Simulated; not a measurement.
# CH6F2Si2: single points with varied inputs

How do the results and run time of CH6F2Si2 respond when the settings are drawn wide?

Computed with an electronic-structure code, Gaussian basis. Level: the settings change from run to run.

### Step 1. The relaxed structure

An earlier PBE0-D4 in a triple-zeta def2 set relaxation fixed the geometry.

SMILES `C[SiH2][SiH](F)F`, 11 atoms, charge 0, spin multiplicity 1.

Atoms are counted from 1 here; the program's logs count them from 0.

Bond lengths: C1–Si2 1.873 Å, C1–H6 1.092 Å, C1–H7 1.092 Å, C1–H8 1.092 Å, Si2–Si3 2.343 Å, Si2–H9 1.490 Å, Si2–H10 1.490 Å, Si3–F4 1.597 Å, Si3–F5 1.597 Å, Si3–H11 1.483 Å. Angles: Si2–C1–H6 110.6°, Si2–C1–H7 110.7°, Si2–C1–H8 110.6°, H6–C1–H7 108.3°, H6–C1–H8 108.2°, H7–C1–H8 108.3°, C1–Si2–Si3 110.8°, C1–Si2–H9 111.4°, C1–Si2–H10 111.4°, Si3–Si2–H9 107.7°, Si3–Si2–H10 107.7°, H9–Si2–H10 107.9°, Si2–Si3–F4 109.4°, Si2–Si3–F5 109.4°, Si2–Si3–H11 117.1°, F4–Si3–F5 106.4°, F4–Si3–H11 107.0°, F5–Si3–H11 107.0°.

### Step 2. wB97/cc-pVTZ

Options: high accuracy.

in.yaml

```yaml
crystal:
  periodic: [false, false, false]
  atoms:
    - {symbol: C, position_ang: [-1.072620, 1.156887, 0.698278]}
    - {symbol: Si, position_ang: [0.477113, 0.106322, 0.760530]}
    - {symbol: Si, position_ang: [0.689190, -1.177548, -1.188184]}
    - {symbol: F, position_ang: [-0.602940, -2.100494, -1.358259]}
    - {symbol: F, position_ang: [0.723281, -0.210980, -2.458983]}
    - {symbol: H, position_ang: [-1.959781, 0.527526, 0.604023]}
    - {symbol: H, position_ang: [-1.169825, 1.754041, 1.607273]}
    - {symbol: H, position_ang: [-1.042855, 1.835028, -0.156868]}
    - {symbol: H, position_ang: [0.451479, -0.830737, 1.918232]}
    - {symbol: H, position_ang: [1.699540, 0.948931, 0.881731]}
    - {symbol: H, position_ang: [1.872817, -2.065976, -1.287173]}
basis:
  gaussian: {orbitals: cc-pVTZ}
hamiltonian: {xc: {name: wB97}}
accuracy: high
output: {forces: true}
```

Started as:

```bash
> dft run in.yaml --threads 4 --pin off --events-out ev --progress --plain --max-ram 10444MiB
```

What it wrote, cut to the lines that bear on the results:

```text
Functional definition: wB97
  name "wB97"
  cite "Chai & Head-Gordon, J. Chem. Phys. 128, 084106 (2008) doi:10.1063/1.2834918"
  cite "Becke, J. Chem. Phys. 107, 8554 (1997) doi:10.1063/1.475007"
[...]
  # The coefficients of nought are those of the uniform gas.
[...]
      + integral(e_c_pw_opposite_spin*poly(b97_u_opposite, 1, cos1, cos2, cos3, cos4))
4279 factors; integrals over basis functions are off by at most 2.1e-8 eV
821 factors; integrals over basis functions are off by at most 2.8e-9 eV
[...]
mean field -22329.20044886 eV, -820.5829812199 hartree, gradient 1.8e-8 eV, S^2 0.000000; 0 other end points of the search recorded, 0 dependent functions left out
[...]
reference -22329.20044767 eV, -820.5829811760 hartree; 29, 29 occupied and 213, 213 virtual orbitals, 4279 factors
Total energy: -22329.20044767 eV, -820.5829811760 hartree
Atom 0 at    -1.072620     1.156887     0.698278 Å, force    -0.044319     0.033874     0.004752 eV/Å
Atom 1 at     0.477113     0.106322     0.760530 Å, force     0.084975    -0.056218     0.005697 eV/Å
Atom 2 at     0.689190    -1.177548    -1.188184 Å, force     0.498091    -0.052708     0.509593 eV/Å
Atom 3 at    -0.602940    -2.100494    -1.358259 Å, force    -0.485605    -0.337197    -0.047126 eV/Å
Atom 4 at     0.723281    -0.210980    -2.458983 Å, force     0.012884     0.373063    -0.460823 eV/Å
Atom 5 at    -1.959781     0.527526     0.604023 Å, force     0.007640     0.022619    -0.000394 eV/Å
Atom 6 at    -1.169825     1.754041     1.607273 Å, force    -0.011285    -0.009613    -0.030168 eV/Å
Atom 7 at    -1.042855     1.835028    -0.156868 Å, force    -0.013996    -0.008266     0.017536 eV/Å
Atom 8 at     0.451479    -0.830737     1.918232 Å, force    -0.002019     0.011495    -0.012326 eV/Å
Atom 9 at     1.699540     0.948931     0.881731 Å, force    -0.015222    -0.007430    -0.001352 eV/Å
Atom 10 at     1.872817    -2.065976    -1.287173 Å, force    -0.031143     0.030382     0.014612 eV/Å
Dipole moment:     0.025376     0.169459     0.321600 e Å
```

Wall time 13 s (4 threads of AMD EPYC 9R45, shared host); peak memory 2 GiB.

Largest force 0.715 eV/Å, dipole 1.75 D.

### Step 3. B2GP-PLYP/def2-TZVPD

This run has multiplicity 3.

Edit in.yaml of step 2 so:

```diff
@@ -15,5 +15,5 @@
 basis:
-  gaussian: {orbitals: cc-pVTZ}
-hamiltonian: {xc: {name: wB97}}
-accuracy: high
+  gaussian: {orbitals: def2-TZVPD}
+magnetization: {spin_polarized: true, initial_magnetization: 2}
+hamiltonian: {xc: {name: B2GP-PLYP}}
 output: {forces: true}
```

Same command.

What it wrote, cut to the lines that bear on the results:

```text
Functional definition: B2GP-PLYP
  name "B2GP-PLYP"
  cite "Karton, Tarnopolsky, Lamère, Schatz & Martin, J. Phys. Chem. A 112, 12868 (2008) doi:10.1021/jp801805p"
  cite "Becke, Phys. Rev. A 38, 3098 (1988) doi:10.1103/PhysRevA.38.3098"
  cite "Lee, Yang & Parr, Phys. Rev. B 37, 785 (1988) doi:10.1103/PhysRevB.37.785"
[...]
1721 factors; integrals over basis functions are off by at most 9.0e-4 eV
[...]
mean field -22301.07840285 eV, -819.5495150909 hartree, gradient 2.2e-7 eV, S^2 2.008498; 2 other end points of the search recorded, 0 dependent functions left out
13 core orbitals not correlated: weight in the atoms' cores, before any rotation towards them, 1.000 or more for the frozen orbitals, at most 0.000 for the correlated occupied ones
reference -22301.07857073 eV, -819.5495212605 hartree; 17, 15 occupied and 227, 229 virtual orbitals, 1721 factors
[...]
Atom 1 at     0.477113     0.106322     0.760530 Å, force     0.063210     0.726171     1.322164 eV/Å
Atom 2 at     0.689190    -1.177548    -1.188184 Å, force    -0.329255    -0.570286    -1.377359 eV/Å
Atom 3 at    -0.602940    -2.100494    -1.358259 Å, force     0.356955    -0.071998     0.511174 eV/Å
Atom 4 at     0.723281    -0.210980    -2.458983 Å, force     0.447959     0.058393     0.436169 eV/Å
Atom 5 at    -1.959781     0.527526     0.604023 Å, force     0.100809     0.031935     0.006997 eV/Å
Atom 6 at    -1.169825     1.754041     1.607273 Å, force     0.147351     0.110916     0.368109 eV/Å
Atom 7 at    -1.042855     1.835028    -0.156868 Å, force     0.025294    -0.075813     0.069547 eV/Å
Atom 8 at     0.451479    -0.830737     1.918232 Å, force    -0.230559    -0.216506    -0.372775 eV/Å
Atom 9 at     1.699540     0.948931     0.881731 Å, force    -0.107335    -0.040206    -0.474990 eV/Å
Atom 10 at     1.872817    -2.065976    -1.287173 Å, force    -0.010557    -0.076676    -0.143100 eV/Å
Dipole moment:     0.065475     0.164862     0.362113 e Å
```

Run time: 26 s. Hardware: 4 threads of AMD EPYC 9R45, shared host; peak memory 1.4 GiB.

Largest force 1.527 eV/Å, dipole 1.94 D, ⟨S²⟩ 2.008.

### Step 4. wB97M-V/def2-mTZVP

Options: charge +1, multiplicity 2, a grid of angular degree 11.

Edit in.yaml of step 3 so:

```diff
@@ -15,5 +15,6 @@
 basis:
-  gaussian: {orbitals: def2-TZVPD}
-magnetization: {spin_polarized: true, initial_magnetization: 2}
-hamiltonian: {xc: {name: B2GP-PLYP}}
+  gaussian: {orbitals: def2-mTZVP, final_grid: {core_spheres: 5, valence_spheres: 4, degree: 11}}
+total_charge: 1
+magnetization: {spin_polarized: true, initial_magnetization: 1}
+hamiltonian: {xc: {name: wB97M-V}}
 output: {forces: true}
```

The command is unchanged.

What it wrote:

```text
Functional definition: wB97M-V
  name "wB97M-V"
  cite "Mardirossian & Head-Gordon, J. Chem. Phys. 144, 214110 (2016) doi:10.1063/1.4952647"
  cite "Becke, J. Chem. Phys. 107, 8554 (1997) doi:10.1063/1.475007"
  cite "Vydrov & Van Voorhis, J. Chem. Phys. 133, 244103 (2010) doi:10.1063/1.3521275"
  # Of w^i u^j: cxij and so on, Table III.
  parameter omega = 0.3/bohr
  parameter cx = 0.15
  parameter cx01 = 1.007
  parameter cx10 = 0.259
  parameter css00 = 0.443
  parameter css04 = -1.437
  parameter css10 = -4.535
  parameter css20 = -3.390
  parameter css43 = 4.278
  parameter cos00 = 1.000
  parameter cos10 = 1.358
  parameter cos20 = 2.924
  parameter cos21 = -8.812
  parameter cos60 = -1.390
  parameter cos61 = 9.142
  parameter b = 6.0
  parameter c = 0.01
  gx(w, u) = 1 - cx + cx01*u + cx10*w
  gss(w, u) = css00 + css04*u^4 + css10*w + css20*w^2 + css43*w^4*u^3
  gos(w, u) = cos00 + cos10*w + (cos20 + cos21*u)*w^2 + (cos60 + cos61*u)*w^6
  exchange = spin_sum(e_x_unif_sr(omega)*gx(b97_w, b97_u_x)) + cx*exact_x_sr(omega) + exact_x_lr(omega)
  correlation = spin_sum(e_c_pw_mod_same_spin*gss(b97_w, b97_u_same))
      + integral(e_c_pw_mod_opposite_spin*gos(b97_w_opposite, b97_u_opposite)) + vv10(b, c)
1049 factors; integrals over basis functions are off by at most 1.1e-3 eV
343 factors; integrals over basis functions are off by at most 6.4e-6 eV
mean field evaluation 1: about -22304.5344 eV, gradient 5.9e1 eV
mean field evaluation 2: about -22299.8683 eV, gradient 7.4e1 eV
mean field evaluation 4: about -22316.1268 eV, gradient 2.3e0 eV
mean field evaluation 8: about -22316.1969 eV, gradient 2.0e-1 eV
mean field evaluation 16: about -22316.2018 eV, gradient 1.1e-2 eV
mean field evaluation 32: about -22315.1176 eV, gradient 5.7e0 eV
mean field -22316.20176709 eV, -820.1052884758 hartree, gradient 5.5e-5 eV, S^2 0.753839; 4 other end points of the search recorded, 0 dependent functions left out
the calculation of the forces begins
reference -22316.20179824 eV, -820.1052896205 hartree; 29, 28 occupied and 90, 91 virtual orbitals, 1049 factors
Total energy: -22316.20179824 eV, -820.1052896205 hartree
Atom 0 at    -1.072620     1.156887     0.698278 Å, force    -0.185971    -0.740623    -1.494300 eV/Å
Atom 1 at     0.477113     0.106322     0.760530 Å, force    -0.169973     2.101338     3.402504 eV/Å
Atom 2 at     0.689190    -1.177548    -1.188184 Å, force    -0.981530    -1.479769    -3.723361 eV/Å
Atom 3 at    -0.602940    -2.100494    -1.358259 Å, force     0.603913     0.673813     0.705875 eV/Å
Atom 4 at     0.723281    -0.210980    -2.458983 Å, force     0.076676    -0.075149     1.141969 eV/Å
Atom 5 at    -1.959781     0.527526     0.604023 Å, force    -0.083885     0.164074     0.074461 eV/Å
Atom 6 at    -1.169825     1.754041     1.607273 Å, force     0.406690    -0.086499     0.341320 eV/Å
Atom 7 at    -1.042855     1.835028    -0.156868 Å, force    -0.129878     0.096338     0.114353 eV/Å
Atom 8 at     0.451479    -0.830737     1.918232 Å, force     0.075190    -0.385615    -0.602095 eV/Å
Atom 9 at     1.699540     0.948931     0.881731 Å, force     0.062052    -0.405330    -0.590707 eV/Å
Atom 10 at     1.872817    -2.065976    -1.287173 Å, force     0.326714     0.137424     0.629979 eV/Å
Dipole moment:     0.346266     0.183149     0.731676 e Å
```

Wall time 2.9 s (4 threads of AMD EPYC 9R45, shared host); peak memory 0.42 GiB.

Largest force 4.125 eV/Å, ⟨S²⟩ 0.754.

### Step 5. wB97X/x2c-TZVPPall

Set apart from the defaults: finite nuclei.

Edit in.yaml of step 4 so:

```diff
@@ -15,6 +15,3 @@
 basis:
-  gaussian: {orbitals: def2-mTZVP, final_grid: {core_spheres: 5, valence_spheres: 4, degree: 11}}
-total_charge: 1
-magnetization: {spin_polarized: true, initial_magnetization: 1}
-hamiltonian: {xc: {name: wB97M-V}}
-output: {forces: true}
+  gaussian: {orbitals: x2c-TZVPPall, nuclear_model: gaussian}
+hamiltonian: {xc: {name: wB97X}}
```

Launched as before.

What it wrote, cut to the lines that bear on the results:

```text
Functional definition: wB97X
  name "wB97X"
  cite "Chai & Head-Gordon, J. Chem. Phys. 128, 084106 (2008) doi:10.1063/1.2834918"
  cite "Becke, J. Chem. Phys. 107, 8554 (1997) doi:10.1063/1.475007"
[...]
  # The coefficients of nought are those of the uniform gas.
[...]
      + exact_x_lr(omega)
[...]
      + integral(e_c_pw_opposite_spin*poly(b97_u_opposite, 1, cos1, cos2, cos3, cos4))
1450 factors; their error is unknown
323 factors; integrals over basis functions are off by at most 1.1e-5 eV
[...]
mean field -22367.81465947 eV, -822.0020272861 hartree, gradient 5.4e-5 eV, S^2 0.000000; 0 other end points of the search recorded, 0 dependent functions left out
reference -22367.81462326 eV, -822.0020259553 hartree; 29, 29 occupied and 232, 232 virtual orbitals, 1450 factors
Total energy: -22367.81462326 eV, -822.0020259553 hartree
Relativity: scalar
```

It took 2.9 s on 4 threads of AMD EPYC 9R45, shared host; peak memory 0.69 GiB.

### Step 6. B3LYP5/pcseg-2

Edit in.yaml of step 5 so:

```diff
@@ -15,3 +15,4 @@
 basis:
-  gaussian: {orbitals: x2c-TZVPPall, nuclear_model: gaussian}
-hamiltonian: {xc: {name: wB97X}}
+  gaussian: {orbitals: pcseg-2}
+hamiltonian: {xc: {name: B3LYP5}}
+output: {forces: true}
```

Same command.

What it wrote, cut to the lines that bear on the results:

```text
Functional definition: B3LYP5
  name "B3LYP5"
  cite "Stephens, Devlin, Chabalowski & Frisch, J. Phys. Chem. 98, 11623 (1994) doi:10.1021/j100096a001"
  cite "Becke, Phys. Rev. A 38, 3098 (1988) doi:10.1103/PhysRevA.38.3098"
  cite "Lee, Yang & Parr, Phys. Rev. B 37, 785 (1988) doi:10.1103/PhysRevB.37.785"
  cite "Vosko, Wilk & Nusair, Can. J. Phys. 58, 1200 (1980) doi:10.1139/p80-159"
[...]
1348 factors; their error is unknown
[...]
mean field -22326.77119587 eV, -820.4937078192 hartree, gradient 4.9e-5 eV, S^2 0.000000; 0 other end points of the search recorded, 0 dependent functions left out
[...]
reference -22326.77152006 eV, -820.4937197330 hartree; 29, 29 occupied and 213, 213 virtual orbitals, 1348 factors
Total energy: -22326.77152006 eV, -820.4937197330 hartree
Atom 0 at    -1.072620     1.156887     0.698278 Å, force    -0.106176     0.077710     0.005540 eV/Å
Atom 1 at     0.477113     0.106322     0.760530 Å, force     0.158362    -0.030497     0.138229 eV/Å
Atom 2 at     0.689190    -1.177548    -1.188184 Å, force     0.224476    -0.109664     0.082192 eV/Å
Atom 3 at    -0.602940    -2.100494    -1.358259 Å, force    -0.145040    -0.119003    -0.028434 eV/Å
Atom 4 at     0.723281    -0.210980    -2.458983 Å, force     0.011434     0.104020    -0.158278 eV/Å
Atom 5 at    -1.959781     0.527526     0.604023 Å, force     0.019498     0.049166     0.011047 eV/Å
Atom 6 at    -1.169825     1.754041     1.607273 Å, force    -0.015814    -0.013865    -0.042935 eV/Å
Atom 7 at    -1.042855     1.835028    -0.156868 Å, force    -0.023740    -0.012530     0.046889 eV/Å
Atom 8 at     0.451479    -0.830737     1.918232 Å, force     0.004515     0.052726    -0.054878 eV/Å
Atom 9 at     1.699540     0.948931     0.881731 Å, force    -0.062762    -0.043310     0.001002 eV/Å
Atom 10 at     1.872817    -2.065976    -1.287173 Å, force    -0.064754     0.045247    -0.000374 eV/Å
Dipole moment:     0.044684     0.172377     0.349865 e Å
```

Run time: 1.8 s. Hardware: 4 threads of AMD EPYC 9R45, shared host; peak memory 0.66 GiB.

Largest force 0.263 eV/Å, dipole 1.89 D.

### Step 7. r2SCAN/def2-TZVPP

Set apart from the defaults: coordinates scaled by 0.92, finite nuclei, D4 dispersion, high accuracy.

in.yaml

```yaml
crystal:
  periodic: [false, false, false]
  atoms:
    - {symbol: C, position_ang: [-0.986810, 1.064336, 0.642415]}
    - {symbol: Si, position_ang: [0.438944, 0.097816, 0.699687]}
    - {symbol: Si, position_ang: [0.634055, -1.083344, -1.093129]}
    - {symbol: F, position_ang: [-0.554705, -1.932455, -1.249599]}
    - {symbol: F, position_ang: [0.665419, -0.194102, -2.262265]}
    - {symbol: H, position_ang: [-1.802998, 0.485324, 0.555702]}
    - {symbol: H, position_ang: [-1.076239, 1.613718, 1.478691]}
    - {symbol: H, position_ang: [-0.959426, 1.688225, -0.144319]}
    - {symbol: H, position_ang: [0.415360, -0.764278, 1.764773]}
    - {symbol: H, position_ang: [1.563577, 0.873017, 0.811192]}
    - {symbol: H, position_ang: [1.722992, -1.900698, -1.184199]}
basis:
  gaussian: {orbitals: def2-TZVPP, nuclear_model: gaussian}
hamiltonian: {xc: {name: r2SCAN}, dispersion: d4}
accuracy: high
output: {forces: true}
```

Same command.

What it wrote, cut to the lines that bear on the results:

```text
Functional definition: r2SCAN
  name "r2SCAN"
  cite "Furness, Kaplan, Ning, Perdew & Sun, J. Phys. Chem. Lett. 11, 8208 (2020) doi:10.1021/acs.jpclett.0c02405"
  cite "Furness, Kaplan, Ning, Perdew & Sun, J. Phys. Chem. Lett. 11, 9248 (2020) doi:10.1021/acs.jpclett.0c03077"
  parent r2scan
[...]
4504 factors; integrals over basis functions are off by at most 7.5e-8 eV
[...]
mean field -22324.49996231 eV, -820.4102415252 hartree, gradient 1.4e-8 eV, S^2 0.000000; 0 other end points of the search recorded, 0 dependent functions left out
[...]
reference -22324.49996332 eV, -820.4102415623 hartree; 29, 29 occupied and 232, 232 virtual orbitals, 4504 factors
Total energy: -22324.55844271 eV, -820.4123906404 hartree
Atom 0 at    -0.986810     1.064336     0.642415 Å, force     0.050065    -0.007540     0.047404 eV/Å
Atom 1 at     0.438944     0.097816     0.699687 Å, force     0.929232    -0.543631     0.184983 eV/Å
Atom 2 at     0.634055    -1.083344    -1.093129 Å, force     3.049189    -0.120851     3.466020 eV/Å
Atom 3 at    -0.554705    -1.932455    -1.249599 Å, force    -5.423273    -3.945226    -0.627938 eV/Å
Atom 4 at     0.665419    -0.194102    -2.262265 Å, force     0.236150     4.118104    -5.325166 eV/Å
Atom 5 at    -1.802998     0.485324     0.555702 Å, force    -3.095074    -2.058906    -0.319981 eV/Å
Atom 6 at    -1.076239     1.613718     1.478691 Å, force    -0.429233     2.079778     3.056474 eV/Å
Atom 7 at    -0.959426     1.688225    -0.144319 Å, force     0.002974     2.358713    -2.890881 eV/Å
Atom 8 at     0.415360    -0.764278     1.764773 Å, force    -0.006048    -1.734521     2.220213 eV/Å
Atom 9 at     1.563577     0.873017     0.811192 Å, force     2.316407     1.577038     0.291501 eV/Å
Atom 10 at     1.722992    -1.900698    -1.184199 Å, force     2.369611    -1.722959    -0.102630 eV/Å
Dipole moment:    -0.088623     0.178366     0.199571 e Å
```

It took 9 s on 4 threads of AMD EPYC 9R45, shared host; peak memory 1.8 GiB.

Largest force 6.736 eV/Å, dipole 1.35 D.

### Step 8. PBE0-DH/def2-SVP

Options: density fitting with cc-pVTZ-jkfit, a point charge of 0.50 e beside it.

in.yaml

```yaml
crystal:
  periodic: [false, false, false]
  atoms:
    - {symbol: C, position_ang: [-1.072620, 1.156887, 0.698278]}
    - {symbol: Si, position_ang: [0.477113, 0.106322, 0.760530]}
    - {symbol: Si, position_ang: [0.689190, -1.177548, -1.188184]}
    - {symbol: F, position_ang: [-0.602940, -2.100494, -1.358259]}
    - {symbol: F, position_ang: [0.723281, -0.210980, -2.458983]}
    - {symbol: H, position_ang: [-1.959781, 0.527526, 0.604023]}
    - {symbol: H, position_ang: [-1.169825, 1.754041, 1.607273]}
    - {symbol: H, position_ang: [-1.042855, 1.835028, -0.156868]}
    - {symbol: H, position_ang: [0.451479, -0.830737, 1.918232]}
    - {symbol: H, position_ang: [1.699540, 0.948931, 0.881731]}
    - {symbol: H, position_ang: [1.872817, -2.065976, -1.287173]}
basis:
  gaussian: {orbitals: def2-SVP, fitting: {mean_field: cc-pVTZ-jkfit}, point_charges: [{charge: 0.50, position_ang: [5.227, -0.031, -0.793]}]}
hamiltonian: {xc: {name: PBE0-DH}}
output: {forces: true}
```

Launched as before.

What it wrote, cut to the lines that bear on the results:

```text
Functional definition: PBE0-DH
  name "PBE0-DH"
  cite "Brémond & Adamo, J. Chem. Phys. 135, 024106 (2011) doi:10.1063/1.3604569"
  cite "Perdew, Burke & Ernzerhof, Phys. Rev. Lett. 77, 3865 (1996) doi:10.1103/PhysRevLett.77.3865"
[...]
659 factors; integrals over basis functions are off by at most 1.3e-1 eV
[...]
mean field -22298.99244426 eV, -819.4728575267 hartree, gradient 3.4e-6 eV, S^2 0.000000; 0 other end points of the search recorded, 0 dependent functions left out
13 core orbitals not correlated: weight in the atoms' cores, before any rotation towards them, 1.000 or more for the frozen orbitals, at most 0.000 for the correlated occupied ones
reference -22298.99246361 eV, -819.4728582376 hartree; 16, 16 occupied and 79, 79 virtual orbitals, 659 factors
second order -23.63869199 eV of doubles, -0.00000000 eV of singles
[...]
Atom 1 at     0.477113     0.106322     0.760530 Å, force    -0.153058    -0.078959     0.005543 eV/Å
Atom 2 at     0.689190    -1.177548    -1.188184 Å, force     0.242201    -0.136976     0.632387 eV/Å
Atom 3 at    -0.602940    -2.100494    -1.358259 Å, force    -0.471395    -0.345624    -0.014234 eV/Å
Atom 4 at     0.723281    -0.210980    -2.458983 Å, force     0.121579     0.490442    -0.562897 eV/Å
Atom 5 at    -1.959781     0.527526     0.604023 Å, force    -0.118454    -0.108769    -0.011191 eV/Å
Atom 6 at    -1.169825     1.754041     1.607273 Å, force    -0.000631     0.073791     0.138315 eV/Å
Atom 7 at    -1.042855     1.835028    -0.156868 Å, force    -0.002893     0.103716    -0.128557 eV/Å
Atom 8 at     0.451479    -0.830737     1.918232 Å, force     0.049345    -0.008178    -0.012483 eV/Å
Atom 9 at     1.699540     0.948931     0.881731 Å, force     0.094299     0.026139    -0.012780 eV/Å
Atom 10 at     1.872817    -2.065976    -1.287173 Å, force     0.076313     0.041767     0.020695 eV/Å
Dipole moment:    -0.102327     0.169332     0.358248 e Å
```

Wall time 1.2 s (4 threads of AMD EPYC 9R45, shared host).

Largest force 0.756 eV/Å, dipole 1.97 D.

(Part 1 of 2 ends here.)
